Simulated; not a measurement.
# Sn2GeO3: a closer look at a trial structure, part 2 of 3

This session takes a relaxed cell of Sn2GeO3 and sets out to see whether it has a gap, which orbitals make up the states near it and how charge is shared, tighten the relaxation and test it by its phonons.

DFT PBE, scalar-relativistic, plane waves, PAW.

### Step 4. Tight relaxation for the response runs, on the response runs' mesh and smearing

Input file input.yaml:

```yaml
crystal:
  lattice:
    - [1.8189169872, -8.4914507897, 0.0]
    - [1.8189169872, 8.4914507897, 0.0]
    - [0.0, 0.0, 3.0467753809]
  atoms:
    - { symbol: Sn, position: [0.6624379607, 0.3375620393, 0.5] }
    - { symbol: Sn, position: [0.3375620393, 0.6624379607, 0.5] }
    - { symbol: Ge, position: [0.0, 0.0, 0.0] }
    - { symbol: O, position: [0.0773003076, 0.9226996924, 0.5] }
    - { symbol: O, position: [0.9226996924, 0.0773003076, 0.5] }
    - { symbol: O, position: [0.5, 0.5, 0.0] }
basis:
  ecutwfc: 420
kpoints:
  mp_grid: { grid: [10, 10, 12] }
hamiltonian:
  xc: pbe
scf:
  occupations: { method: fermi_dirac, width: 0.15 }
output:
  forces: true
  stress: true
  eigenvalues: true
relax:
  adjacent_minimum: "off"
  f_tol: 0.001
  max_steps: 60
  cell: { stress_tol: 0.01 }
```

On the command line:

```bash
> dft run input.yaml --threads 1 --pin off --max-ram 2560MiB --backend cpu --events-out ev --progress --plain --runs-dir out
```

What it wrote:

```text
Warning: RAYON_NUM_THREADS=1 ignored (pool sized by the plan → 1); use --threads N
basis.fft_grid_basis auto: the FFT boxes are laid along the combinations [[1, 1, 0], [0, 1, 0], [0, 0, 1]] of the cell's own vectors, 3.638, 8.684 and 3.047 Å long. The dense box has 25×60×24 points. Along the cell's own vectors, as sized, it would have 60×60×24, 2.40 times as many. Of the 8 symmetry operations that the crystal satisfies within crystal.symmetry.tolerance (time reversal apart; of a slab, those that keep its plane) the dense box along the cell's own vectors carries 8, and the one as laid loses 4 of those. basis.fft_grid_basis: typed keeps the cell's own vectors: state it where this run's energies or levels are differenced outside the engine with another run's, or held beside a run that keeps those vectors.
band count auto-derived: 37 (N_el = 60.0; filled up to band 30; 36 by the electrons, moments and atoms)
Engine: dft, x86_64-unknown-linux-gnu
Pseudopotentials: kind: paw
Pseudopotential: Sn, paw, valence charge 14, recommended cutoff 420 eV (normal), Sn.paw
Pseudopotential: Ge, paw, valence charge 14, recommended cutoff 420 eV (normal), Ge.paw
Pseudopotential: O, paw, valence charge 6, recommended cutoff 420 eV (normal), O.paw
Functional definition: PBE
  parameter kappa = 0.804
  parameter beta = 0.06672455060314922
  exchange = pbe_x(kappa = kappa, mu = beta*pi^2/3)
  correlation = pbe_c(beta = beta)
Crystal: 6 atoms, lattice volume = 94.116 Å³
Basis set: ecut = 420 eV, 1817 PW (Γ), FFT grids on a1+a2, a2, a3, exchange–correlation on 50×120×48 points (8 copies of the dense FFT grid, shifted against one another)
Bands: 37, of which v1, the nominal top of the filled ones, is band 30 counted from 1 (29 counted from 0)
Symmetry: 8 space group operations
Space group: Cmmm (ITA 65), of the structure as read, at distance tolerance 4.5e-5 Å
k-points: 217 of 1200
Non-local potential: Sn, projectors of the file, l = 0: 2, l = 1: 2, l = 2: 2, l = 3: 2
Non-local potential: Ge, projectors of the file, l = 0: 2, l = 1: 2, l = 2: 3, l = 3: 1
Non-local potential: O, projectors of the file, l = 0: 2, l = 1: 2, l = 2: 1
PAW form: soft (Blöchl's): semilocal exchange-correlation on the pseudo side does not see the compensation charge
PAW one-centre angular grid: Sn, 590 points (default); XC on 64 Gauss nodes
PAW one-centre angular grid: Ge, 590 points (default); XC on 64 Gauss nodes
PAW one-centre angular grid: O, 110 points (default); XC on 64 Gauss nodes
Initial density: superposition of atomic densities (neutral atoms: chi_scale 0, normalization atom), corrected by the library's trained network
Initial wavefunctions: pseudopotential atomic-orbital guess
Functional: x = pbe(κ = 0.804, μ = 0.2195149727645171), c = pbe(β = 0.06672455060314922)
SCF iter   1: F=—  HF=-18044.291147 eV  |F-HF|=—  |Δ(HF+E_count)|=         —  Δρ=3.86e-3  dr2=2.24e-2  ethr=1.77e-3  ⟨swp⟩=6.8  Hψ=33653  notcnv=0  defer=1
preconditioner: auto → Kerker (q_TF=auto, 2.531 Å⁻¹)  [metal: Δε(μ)=0.004 eV  Ē_g=19.378 eV  σ=0.150 eV  W_gap=0.01  n_scr=24 (ndim 8)  ℏωp=29.6 eV  f_vac=0.000  D(μ)=1.55/eV (n_scr^D=4)]
SCF iter   2: F=—  HF=-18044.287631 eV  |F-HF|=—  |Δ(HF+E_count)|=   3.52e-3  Δρ=2.03e-3  dr2=9.13e-3  ethr=3.74e-5  ⟨swp⟩=1.9  Hψ=13624  notcnv=0
SCF iter   3: F=—  HF=-18044.286854 eV  |F-HF|=—  |Δ(HF+E_count)|=   7.76e-4  Δρ=1.22e-3  dr2=4.47e-3  ethr=1.52e-5  ⟨swp⟩=1.3  Hψ=8154  notcnv=0
SCF iter   4: F=—  HF=-18044.286168 eV  |F-HF|=—  |Δ(HF+E_count)|=   6.86e-4  Δρ=4.85e-4  dr2=8.46e-4  ethr=7.45e-6  ⟨swp⟩=1.2  Hψ=8090  notcnv=0
SCF iter   5: F=—  HF=-18044.286082 eV  |F-HF|=—  |Δ(HF+E_count)|=   8.68e-5  Δρ=2.73e-4  dr2=2.06e-4  ethr=1.41e-6  ⟨swp⟩=1.6  Hψ=8315  notcnv=0
SCF iter   6: F=—  HF=-18044.286057 eV  |F-HF|=—  |Δ(HF+E_count)|=   2.49e-5  Δρ=1.26e-4  dr2=4.30e-5  ethr=3.43e-7  ⟨swp⟩=2.0  Hψ=10159  notcnv=0
SCF iter   7: F=—  HF=-18044.286042 eV  |F-HF|=—  |Δ(HF+E_count)|=   1.47e-5  Δρ=1.02e-4  dr2=9.51e-6  ethr=7.17e-8  ⟨swp⟩=2.5  Hψ=13550  notcnv=0
SCF iter   8: F=—  HF=-18044.286039 eV  |F-HF|=—  |Δ(HF+E_count)|=   2.82e-6  Δρ=3.09e-5  dr2=1.18e-6  ethr=1.58e-8  ⟨swp⟩=2.0  Hψ=14505  notcnv=0
SCF iter   9: F=—  HF=-18044.286039 eV  |F-HF|=—  |Δ(HF+E_count)|=   1.78e-7  Δρ=1.44e-5  dr2=1.72e-7  ethr=1.96e-9  ⟨swp⟩=2.0  Hψ=14523  notcnv=0
SCF iter  10: F=-18044.286039 eV  HF=-18044.286039 eV  |F-HF|=1.39e-8  |Δ(HF+E_count)|=   1.20e-7  Δρ=5.54e-6  dr2=3.04e-8  ethr=1.67e-10  ⟨swp⟩=5.2  Hψ=28552  notcnv=0
SCF 1 converged in 10 iterations: F = -18044.286039 eV  dr2 = 3.04e-8
relax step   1: F+E_penalty+E_count = -18044.28603928 eV  Δ(F+E_penalty+E_count) = +0.000e0 eV  max|allowed force component| = 1.886e-2 eV/Å  Δτ_max = 0.0000 Å  P = +0.079 GPa  Ω = 94.116 Å³  (10 SCF iters, dr2 threshold 1.00e-7 eV, accepted)
Crystal: 6 atoms, lattice volume = 94.457 Å³
Initial density: handed on by an earlier stage of this run
Initial wavefunctions: those handed on with the density
iter 1 solved again at ethr=6.51e-6 eV; its pass at ethr=3.10e-3 eV (dr2=3.90e-3 eV) is discarded
SCF iter   1: F=—  HF=-18044.285795 eV  |F-HF|=—  |Δ(HF+E_count)|=         —  Δρ=1.23e-3  dr2=3.95e-3  ethr=6.51e-6  ⟨swp⟩=2.0  Hψ=32506  notcnv=0
preconditioner: auto → Kerker (q_TF=auto, 2.530 Å⁻¹)  [metal: Δε(μ)=0.004 eV  Ē_g=19.399 eV  σ=0.150 eV  W_gap=0.01  n_scr=24 (ndim 8)  ℏωp=29.6 eV  f_vac=0.000  D(μ)=1.57/eV (n_scr^D=4)]
SCF iter   2: F=—  HF=-18044.285291 eV  |F-HF|=—  |Δ(HF+E_count)|=   5.03e-4  Δρ=6.02e-4  dr2=1.54e-3  ethr=6.51e-6  ⟨swp⟩=1.1  Hψ=8042  notcnv=0
SCF iter   3: F=—  HF=-18044.285062 eV  |F-HF|=—  |Δ(HF+E_count)|=   2.29e-4  Δρ=3.65e-4  dr2=4.45e-4  ethr=2.57e-6  ⟨swp⟩=2.3  Hψ=11588  notcnv=0
SCF iter   4: F=—  HF=-18044.285004 eV  |F-HF|=—  |Δ(HF+E_count)|=   5.86e-5  Δρ=1.60e-4  dr2=1.13e-4  ethr=7.42e-7  ⟨swp⟩=1.8  Hψ=8449  notcnv=0
SCF iter   5: F=—  HF=-18044.284983 eV  |F-HF|=—  |Δ(HF+E_count)|=   2.06e-5  Δρ=9.44e-5  dr2=1.90e-5  ethr=1.88e-7  ⟨swp⟩=1.7  Hψ=8491  notcnv=0
SCF iter   6: F=—  HF=-18044.284964 eV  |F-HF|=—  |Δ(HF+E_count)|=   1.97e-5  Δρ=4.80e-5  dr2=4.41e-6  ethr=3.17e-8  ⟨swp⟩=2.0  Hψ=10878  notcnv=0
SCF iter   7: F=—  HF=-18044.284963 eV  |F-HF|=—  |Δ(HF+E_count)|=   2.61e-7  Δρ=2.43e-5  dr2=6.26e-7  ethr=7.35e-9  ⟨swp⟩=2.0  Hψ=10602  notcnv=0
SCF iter   8: F=-18044.284963 eV  HF=-18044.284963 eV  |F-HF|=6.28e-9  |Δ(HF+E_count)|=   1.45e-8  Δρ=5.43e-6  dr2=5.37e-8  ethr=1.06e-10  ⟨swp⟩=3.3  Hψ=31592  notcnv=0
SCF 2 converged in 8 iterations: F = -18044.284963 eV  dr2 = 5.37e-8
relax step   2: F+E_penalty+E_count = -18044.28496330 eV  Δ(F+E_penalty+E_count) = +1.076e-3 eV  max|allowed force component| = 2.972e-2 eV/Å  Δτ_max = 0.0123 Å  P = +0.043 GPa  Ω = 94.457 Å³  energy of the carried Pulay correction = -9.037e-4 eV  (8 SCF iters, dr2 threshold 6.37e-8 eV, rejected (line search))
Crystal: 6 atoms, lattice volume = 94.233 Å³
iter 1 solved again at ethr=2.76e-6 eV; its pass at ethr=3.10e-3 eV (dr2=1.66e-3 eV) is discarded
SCF iter   1: F=—  HF=-18044.286177 eV  |F-HF|=—  |Δ(HF+E_count)|=         —  Δρ=8.12e-4  dr2=1.68e-3  ethr=2.76e-6  ⟨swp⟩=2.0  Hψ=32380  notcnv=0
preconditioner: auto → Kerker (q_TF=auto, 2.531 Å⁻¹)  [metal: Δε(μ)=0.004 eV  Ē_g=19.390 eV  σ=0.150 eV  W_gap=0.01  n_scr=24 (ndim 8)  ℏωp=29.6 eV  f_vac=0.000  D(μ)=1.56/eV (n_scr^D=4)]
SCF iter   2: F=—  HF=-18044.285965 eV  |F-HF|=—  |Δ(HF+E_count)|=   2.13e-4  Δρ=3.97e-4  dr2=6.45e-4  ethr=2.76e-6  ⟨swp⟩=1.1  Hψ=8042  notcnv=0
SCF iter   3: F=—  HF=-18044.285868 eV  |F-HF|=—  |Δ(HF+E_count)|=   9.70e-5  Δρ=2.35e-4  dr2=1.86e-4  ethr=1.08e-6  ⟨swp⟩=2.4  Hψ=11823  notcnv=0
SCF iter   4: F=—  HF=-18044.285843 eV  |F-HF|=—  |Δ(HF+E_count)|=   2.45e-5  Δρ=1.03e-4  dr2=4.61e-5  ethr=3.11e-7  ⟨swp⟩=1.7  Hψ=8351  notcnv=0
SCF iter   5: F=—  HF=-18044.285823 eV  |F-HF|=—  |Δ(HF+E_count)|=   2.05e-5  Δρ=6.34e-5  dr2=8.27e-6  ethr=7.68e-8  ⟨swp⟩=1.8  Hψ=8549  notcnv=0
SCF iter   6: F=—  HF=-18044.285821 eV  |F-HF|=—  |Δ(HF+E_count)|=   1.93e-6  Δρ=3.16e-5  dr2=1.98e-6  ethr=1.38e-8  ⟨swp⟩=2.0  Hψ=10861  notcnv=0
SCF iter   7: F=—  HF=-18044.285821 eV  |F-HF|=—  |Δ(HF+E_count)|=   7.19e-7  Δρ=1.51e-5  dr2=2.76e-7  ethr=3.30e-9  ⟨swp⟩=2.0  Hψ=10495  notcnv=0
SCF iter   8: F=—  HF=-18044.285821 eV  |F-HF|=—  |Δ(HF+E_count)|=   2.61e-9  Δρ=3.58e-6  dr2=2.41e-8  ethr=4.60e-10  ⟨swp⟩=2.0  Hψ=10956  notcnv=0
SCF iter   9: F=—  HF=-18044.285821 eV  |F-HF|=—  |Δ(HF+E_count)|=   5.97e-9  Δρ=2.01e-6  dr2=4.70e-9  ethr=4.01e-11  ⟨swp⟩=2.0  Hψ=14587  notcnv=0
SCF iter  10: F=—  HF=-18044.285821 eV  |F-HF|=—  |Δ(HF+E_count)|=   2.62e-9  Δρ=9.11e-7  dr2=1.45e-9  ethr=7.83e-12  ⟨swp⟩=2.0  Hψ=14451  notcnv=0
SCF iter  11: F=—  HF=-18044.285821 eV  |F-HF|=—  |Δ(HF+E_count)|=  5.09e-11  Δρ=3.88e-7  dr2=2.67e-10  ethr=2.42e-12  ⟨swp⟩=2.0  Hψ=14536  notcnv=0
SCF iter  12: F=—  HF=-18044.285821 eV  |F-HF|=—  |Δ(HF+E_count)|=  8.73e-11  Δρ=8.88e-8  dr2=1.15e-11  ethr=1.00e-12  ⟨swp⟩=1.9  Hψ=8770  notcnv=0
SCF iter  13: F=-18044.285821 eV  HF=-18044.285821 eV  |F-HF|=3.64e-12  |Δ(HF+E_count)|=  7.28e-12  Δρ=4.47e-8  dr2=1.88e-12  ethr=1.00e-12  ⟨swp⟩=5.4  Hψ=31756  notcnv=0
SCF 3 converged in 13 iterations: F = -18044.285821 eV  dr2 = 1.88e-12
relax step   3: F+E_penalty+E_count = -18044.28582135 eV  Δ(F+E_penalty+E_count) = +2.179e-4 eV  max|allowed force component| = 9.135e-3 eV/Å  Δτ_max = 0.0042 Å  P = +0.059 GPa  Ω = 94.233 Å³  energy of the carried Pulay correction = -3.106e-4 eV  (13 SCF iters, accepted)
[... 11 lines left out ...]
relax step   4: F+E_penalty+E_count = -18044.28578414 eV  Δ(F+E_penalty+E_count) = +3.722e-5 eV  max|allowed force component| = 2.076e-2 eV/Å  Δτ_max = 0.0029 Å  P = -0.037 GPa  Ω = 94.257 Å³  energy of the carried Pulay correction = -3.729e-4 eV  (7 SCF iters, dr2 threshold 5.21e-8 eV, accepted)
[... 10 lines left out ...]
relax step   5: F+E_penalty+E_count = -18044.28584709 eV  Δ(F+E_penalty+E_count) = -6.296e-5 eV  max|allowed force component| = 9.664e-4 eV/Å  Δτ_max = 0.0013 Å  P = -0.013 GPa  Ω = 94.245 Å³  energy of the carried Pulay correction = -3.429e-4 eV  (6 SCF iters, dr2 threshold 2.69e-8 eV, accepted)
[... 10 lines left out ...]
relax step   6: F+E_penalty+E_count = -18044.28588659 eV  Δ(F+E_penalty+E_count) = -3.950e-5 eV  max|allowed force component| = 5.876e-4 eV/Å  Δτ_max = 0.0001 Å  P = +0.003 GPa  Ω = 94.231 Å³  energy of the carried Pulay correction = -3.042e-4 eV  (6 SCF iters, dr2 threshold 1.32e-9 eV, accepted)
[... 11 lines left out ...]
relax step   7: F+E_penalty+E_count = -18044.28618389 eV  Δ(F+E_penalty+E_count) = -2.973e-4 eV  max|allowed force component| = 5.351e-4 eV/Å  Δτ_max = 0.0000 Å  P = +0.008 GPa  Ω = 94.231 Å³  stress off target by 1.78e-2 GPa  SCF on the basis re-selected at this cell (its energy is not comparable with the rows above)  (8 SCF iters)
[... 13 lines left out ...]
relax step   8: F+E_penalty+E_count = -18044.28611612 eV  Δ(F+E_penalty+E_count) = +6.777e-5 eV  max|allowed force component| = 7.983e-4 eV/Å  Δτ_max = 0.0003 Å  P = -0.006 GPa  Ω = 94.256 Å³  energy of the carried Pulay correction = -6.905e-5 eV  (8 SCF iters, dr2 threshold 7.89e-10 eV, accepted)
[... 11 lines left out ...]
relax step   9: F+E_penalty+E_count = -18044.28613507 eV  Δ(F+E_penalty+E_count) = -1.896e-5 eV  max|allowed force component| = 6.100e-5 eV/Å  Δτ_max = 0.0001 Å  P = +0.000 GPa  Ω = 94.249 Å³  energy of the carried Pulay correction = -5.030e-5 eV  (7 SCF iters, dr2 threshold 2.84e-10 eV, accepted)
iter 1 solved again at ethr=1.42e-7 eV; its pass at ethr=3.10e-3 eV (dr2=8.53e-5 eV) is discarded
SCF iter   1: F=—  HF=-18044.286213 eV  |F-HF|=—  |Δ(HF+E_count)|=         —  Δρ=2.70e-6  dr2=1.36e-9  ethr=1.42e-7  ⟨swp⟩=3.1  Hψ=52169  notcnv=0
eigensolver tolerance schedule: the retry pair's looser diagonalisation over-reported the residual by 62779.94 of it (diagonalisation noise at an unbounded share of the residual, at the tolerance the schedule requests for it); recorded, not acted on — ethr = c·dr2/N_el stays at c = 1.0e-1
SCF iter   2: F=—  HF=-18044.286203 eV  |F-HF|=—  |Δ(HF+E_count)|=   9.92e-6  Δρ=1.61e-6  dr2=5.72e-10  ethr=2.27e-12  ⟨swp⟩=3.9  Hψ=22681  notcnv=0
SCF iter   3: F=—  HF=-18044.286203 eV  |F-HF|=—  |Δ(HF+E_count)|=  2.04e-10  Δρ=9.76e-7  dr2=1.88e-10  ethr=1.00e-12  ⟨swp⟩=2.0  Hψ=14280  notcnv=0
SCF iter   4: F=—  HF=-18044.286203 eV  |F-HF|=—  |Δ(HF+E_count)|=  2.73e-10  Δρ=1.99e-7  dr2=3.66e-11  ethr=1.00e-12  ⟨swp⟩=1.3  Hψ=9727  notcnv=0
SCF iter   5: F=—  HF=-18044.286203 eV  |F-HF|=—  |Δ(HF+E_count)|=  1.09e-11  Δρ=9.00e-8  dr2=1.49e-11  ethr=1.00e-12  ⟨swp⟩=1.0  Hψ=8029  notcnv=0
SCF iter   6: F=—  HF=-18044.286203 eV  |F-HF|=—  |Δ(HF+E_count)|=  7.28e-12  Δρ=4.24e-8  dr2=6.53e-12  ethr=1.00e-12  ⟨swp⟩=1.0  Hψ=8029  notcnv=0
SCF iter   7: F=-18044.286203 eV  HF=-18044.286203 eV  |F-HF|=0.00e0  |Δ(HF+E_count)|=  7.28e-12  Δρ=1.63e-8  dr2=1.27e-12  ethr=1.00e-12  ⟨swp⟩=4.2  Hψ=32479  notcnv=0
SCF 10 converged in 7 iterations: F = -18044.286203 eV  dr2 = 1.27e-12
relax step  10: F+E_penalty+E_count = -18044.28620322 eV  Δ(F+E_penalty+E_count) = -6.815e-5 eV  max|allowed force component| = 5.756e-5 eV/Å  Δτ_max = 0.0000 Å  P = +0.001 GPa  Ω = 94.249 Å³  stress off target by 1.76e-3 GPa  SCF on the basis re-selected at this cell (its energy is not comparable with the rows above)  (7 SCF iters)
basis re-selected at this cell: Δ(F+E_penalty+E_count) = -6.815e-5 eV, ΔP = +0.000 GPa vs the last step (what re-selecting the basis moved, of the pressure what is left beyond the Pulay correction that the steps carried, after the strain that the cell walked since its last selection, with what the two solves' SCF thresholds leave and, on support functions, any second-order correction that the steps lacked; it is no measure of the basis error at this ecutwfc). This SCF's stress stands 1.76e-3 GPa from its target on what of the cell is left free (relax.cell.stress_tol is 1.00e-2 GPa) and its largest allowed force component is 5.76e-5 eV/Å (relax.f_tol is 1.00e-3 eV/Å): within both
SCF converged after 7 iterations
Free energy (F): -18044.286203 eV
Harris-Foulkes:  -18044.286203 eV  (|F-HF|=0.00e0)
Internal energy: -18044.170806 eV  (E = F + TS)
E sigma→0 (E₀):  -18044.228505 eV
Entropy (-TS):   -0.115397 eV (-19.233 meV/atom)
Fermi energy:    10.499585 eV
--- Per-component energies (eV) ---
  E_band       = -310.759108
  E_kinetic    = 1009.072647
  E_local      = -6113.789059  (includes V_loc(G=0)·N_el)
  E_nonlocal   = 504.045492
  E_hartree    = 2982.702251
  E_xc         = -1060.605080
  E_vxc        = -537.499921  (∫ρ·V_xc dr)
  E_paw        = -10771.228261  (= ΣΔE_a)
  E_vpaw       = -1138.000230  (= ΣTr[D̂ρ^β])
  E_aug_tail   = 0.007409  (compensation charges beyond the density's cutoff)
  E_ewald      = -4594.376205
  E_smearing   = -0.115397  (= −TS)
  E_closure    = 0.000000  (closes the sum)
  Σ components = -18044.286203   (vs F -18044.286203, Δ=0.00e0)
--- Forces (eV/Å), atoms counted from 1 ---
  atom   1  Sn     0.00000000    -0.00005756     0.00000000
  atom   2  Sn    -0.00000000     0.00005756    -0.00000000
  atom   3  Ge     0.00000000     0.00000000    -0.00000000
  atom   4  O     -0.00000000     0.00001648    -0.00000000
  atom   5  O      0.00000000    -0.00001648     0.00000000
  atom   6  O      0.00000000     0.00000000    -0.00000000
  max |Σ_I F_I| component: 2.95e-29 eV/Å
--- Stress (GPa, compression-positive) ---
        0.000310      -0.000000       0.000000
       -0.000000       0.001762      -0.000000
        0.000000      -0.000000       0.000529
  P = ⅓ Tr σ = 0.0009 GPa (0.009 kbar)
--- Band table (eV; the first three rows and the last of 217) ---
  k-point 0: bands = ["-15.7870", "-15.5639", "-15.5567", "-15.4514", "-15.4015", "-11.6300", "-11.5642", "-11.4245", "-11.4200", "-11.4168", "-11.3712", "-11.2675", "-11.2584", "-11.2534", "-11.2505", "-10.8224", "-9.2464", "-7.4274", "0.4584", "2.2595", "2.3492", "3.7541", "4.7892", "5.6748", "5.7038", "6.3700", "6.4469", "7.9626", "8.4301", "9.2418", "11.6383", "13.3131", "14.1189", "14.9828", "15.8530", "17.0092", "17.0624"]
  k-point 1: bands = ["-15.7831", "-15.5678", "-15.5594", "-15.4511", "-15.4034", "-11.6078", "-11.5460", "-11.4236", "-11.4178", "-11.4116", "-11.3704", "-11.2773", "-11.2663", "-11.2612", "-11.2587", "-10.7633", "-9.1979", "-7.4604", "0.5497", "2.3097", "2.4402", "3.7205", "4.6002", "5.3209", "5.7300", "6.4180", "6.5635", "7.9877", "8.1918", "9.5811", "11.7389", "13.4207", "14.1978", "15.0868", "15.6950", "16.0465", "17.0682"]
  k-point 2: bands = ["-15.7727", "-15.5977", "-15.5466", "-15.4501", "-15.4085", "-11.5485", "-11.5024", "-11.4210", "-11.4103", "-11.3907", "-11.3682", "-11.3024", "-11.2880", "-11.2824", "-11.2807", "-10.5906", "-9.0630", "-7.5641", "0.8177", "2.4529", "2.7027", "3.4805", "4.3282", "4.6516", "5.8024", "6.3305", "6.8458", "7.8162", "8.0504", "10.2041", "11.8238", "13.7375", "13.7692", "14.4142", "15.3101", "15.3939", "16.6765"]
  k-point 216: bands = ["-15.7374", "-15.7140", "-15.4892", "-15.4464", "-15.4293", "-11.4419", "-11.4187", "-11.4106", "-11.3959", "-11.3758", "-11.3728", "-11.3682", "-11.3590", "-11.2320", "-11.2162", "-9.4062", "-8.4975", "-8.4655", "2.0042", "2.4638", "2.5668", "3.1938", "3.7014", "5.7697", "6.0668", "6.1308", "7.2890", "7.2985", "7.7944", "8.0898", "8.8103", "12.5771", "12.6218", "15.7164", "16.1107", "16.1519", "17.7127"]
--- Relaxed structure (8 steps of the walk, 7 accepted, 2 SCFs on fresh bases) ---
  F+E_penalty+E_count = -18044.28620322 eV   max|allowed force component| = 5.756e-5 eV/Å   (the final SCF, on the basis selected at the relaxed cell)
  cell:  # Å, volume = 94.2486 Å³
    - [1.8211876772981752, -8.489104859416083, 0.0]
    - [1.8211876772981752, 8.489104859416083, 0.0]
    - [0.0, 0.0, 3.0480927527513084]
  atoms:
    - { symbol: Sn, position: [0.6622121704910361, 0.3377878295089639, 0.5] }
    - { symbol: Sn, position: [0.3377878295089639, 0.6622121704910361, 0.5] }
    - { symbol: Ge, position: [0.0, 0.0, 0.0] }
    - { symbol: O, position: [0.07732238214098813, 0.9226776178590117, 0.5] }
    - { symbol: O, position: [0.9226776178590117, 0.07732238214098813, 0.5] }
    - { symbol: O, position: [0.49999999999999994, 0.49999999999999994, 0.0] }
```

It took 2.3 min on 1 thread of AMD EPYC 9R45 (Zen 5), shared host; peak memory 0.84 GiB.

Relaxation path:

| step | energy from step 1 (eV/cell) | largest force component (eV/Å) | pressure (GPa) | volume (Å³) |
| --- | --- | --- | --- | --- |
| 1 | 0.0000 | 0.0189 | 0.08 | 94.12 |
| 2 | 0.0011 | 0.0297 | 0.04 | 94.46 |
| 3 | 0.0002 | 0.0091 | 0.06 | 94.23 |
| 4 | 0.0003 | 0.0208 | -0.04 | 94.26 |
| 5 | 0.0002 | 0.0010 | -0.01 | 94.25 |
| 6 | 0.0002 | 0.0006 | 0.00 | 94.23 |
| 7 | -0.0001 | 0.0005 | 0.01 | 94.23 |
| 8 | -0.0001 | 0.0008 | -0.01 | 94.26 |
| 9 | -0.0001 | 0.0001 | 0.00 | 94.25 |
| 10 | -0.0002 | 0.0001 | 0.00 | 94.25 |

Step 1 is the start. Steps 7, 10 each repeat the geometry before them on a plane-wave basis chosen anew, so the energy can jump there without any move. Step 2 was tried and not accepted.

Lengths and angles in the start's conventional setting:

|  | before | after | change |
| --- | --- | --- | --- |
| a (Å) | 3.638 | 3.642 | +0.1 % |
| b (Å) | 16.983 | 16.978 | 0.0 % |
| c (Å) | 3.047 | 3.048 | 0.0 % |
| volume (Å³/atom) | 15.69 | 15.71 | +0.1 % |
| shortest distance (Å) | 1.819 | 1.821 | +0.1 % |
| space group (0.01 Å) | Cmmm | Cmmm | same |

The run keeps the 8 symmetry operations of the start, so it could not have lowered the symmetry.

[end of part 2 of 3]
